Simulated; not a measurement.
**ZrAlN3: what a guessed cell relaxes into**

Aim: relax a trial structure of ZrAlN3 and see where it ends.

Method: DFT PBE, scalar-relativistic, plane waves, PAW.

### 1 The structure to begin with

The structure is trigonal, space group R3m (No. 160). Conventional cell: a = 5.251 Å, b = 5.251 Å, c = 6.446 Å, α = 90.00°, β = 90.00°, γ = 120.00°. Zr (site symmetry 3m) is surrounded by 6 N at 1.76 to 1.96 Å. Around Al (site symmetry 3m) lie 12 N at 2.58 to 2.68 Å. N (site symmetry m) has 2 Zr at 1.76 to 1.96 Å as nearest neighbours.

Structure file:

```cif
data_structure
_symmetry_space_group_name_H-M 'R3m:H'
_symmetry_Int_Tables_number 160
_cell_length_a 5.2512
_cell_length_b 5.2512
_cell_length_c 6.4461
_cell_angle_alpha 90.000
_cell_angle_beta 90.000
_cell_angle_gamma 120.000
_cell_volume 153.94
loop_
_atom_site_label
_atom_site_type_symbol
_atom_site_symmetry_multiplicity
_atom_site_Wyckoff_symbol
_atom_site_fract_x
_atom_site_fract_y
_atom_site_fract_z
_atom_site_occupancy
Zr1 Zr 3 a 0.33333 0.66667 0.15508 1
Al1 Al 3 a 0.33333 0.66667 0.64386 1
N1 N 9 b 0.66251 0.83125 0.29947 1
```

Recipe of the guess: species swapped into a database cell of RbTaO3 (R3m, No. 160), with Al on the Rb sites, Zr on the Ta sites and N on the O sites. Lengths come from tabulated atomic sizes and are only a guess.

### 2 Probe: one point on a coarse mesh

Input file input.yaml:

```yaml
crystal:
  lattice:
    - [2.62561782, 1.51590116, 2.14869403]
    - [-2.62561782, 1.51590116, 2.14869403]
    - [0.0, -3.03180231, 2.14869403]
  atoms:
    - { symbol: Zr, position: [0.488415, 0.488415, 0.488415] }
    - { symbol: Al, position: [0.977189, 0.977189, 0.977189] }
    - { symbol: "N", position: [0.961981, 0.468218, 0.468218] }
    - { symbol: "N", position: [0.468218, 0.961981, 0.468218] }
    - { symbol: "N", position: [0.468218, 0.468218, 0.961981] }
basis:
  ecutwfc: 420
kpoints:
  mp_grid: { grid: [6, 6, 6] }
hamiltonian:
  xc: pbe
scf:
  occupations: { method: gaussian, width: 0.1 }
  lower_state_search: "off"
output:
  forces: true
  stress: true
  eigenvalues: true
```

Run with:

```bash
$ dft run input.yaml --threads 1 --pin off --max-ram 2560MiB --backend cpu --events-out ev --progress --plain --runs-dir out
```

Output, shortened:

```text
Warning: RAYON_NUM_THREADS=1 ignored (pool sized by the plan → 1); use --threads N
[...]
Pseudopotentials: kind: paw
Pseudopotential: Zr, paw, valence charge 12, recommended cutoff 420 eV (normal), Zr.paw
Pseudopotential: Al, paw, valence charge 3, recommended cutoff 420 eV (normal), Al.paw
Pseudopotential: N, paw, valence charge 5, recommended cutoff 420 eV (normal), N.paw
Functional definition: PBE
[...]
Crystal: 5 atoms, lattice volume = 51.313 Å³
Basis set: ecut = 420 eV, 1021 PW (Γ), exchange–correlation on 50×50×50 points (8 copies of the dense FFT grid, shifted against one another)
Bands: 20, of which v1, the nominal top of the filled ones, is band 15 counted from 1 (14 counted from 0)
Symmetry: 6 space group operations
[...]
--- Forces (eV/Å), atoms counted from 1 ---
  atom   1  Zr    -0.00000000    -0.00000000    -6.12959641
  atom   2  Al    -0.00000000     0.00000000     0.47426974
  atom   3  N      4.18269174     2.41487820     1.88515734
  atom   4  N     -4.18269174     2.41487820     1.88515734
  atom   5  N      0.00000000    -4.82975640     1.88515734
[...]
--- Stress (GPa, compression-positive) ---
       80.695298       0.000000       0.000000
        0.000000      80.695298      -0.000000
        0.000000      -0.000000      75.657862
  P = ⅓ Tr σ = 79.0162 GPa (790.162 kbar)
--- Band table (eV; the first three rows and the last of 32) ---
  k-point 0: bands = ["-34.2985", "-13.4141", "-13.4141", "-13.2404", "-3.1489", "-1.8491", "-1.8491", "8.8849", "8.8849", "8.9404", "10.5854", "10.5854", "10.8522", "10.8613", "12.6927", "13.2944", "13.2944", "15.5995", "15.5995", "16.1064"]
[...]
```

Wall time 3.7 s (1 thread of Intel Xeon at 2.70GHz, shared host); peak memory 0.36 GiB.

The probe gives pressure 79.0 GPa, largest force 6.13 eV/Å, gap on this mesh none (metal). A guess like this is first relaxed loosely on the coarse mesh.

(Continued in part 2 of 3.)
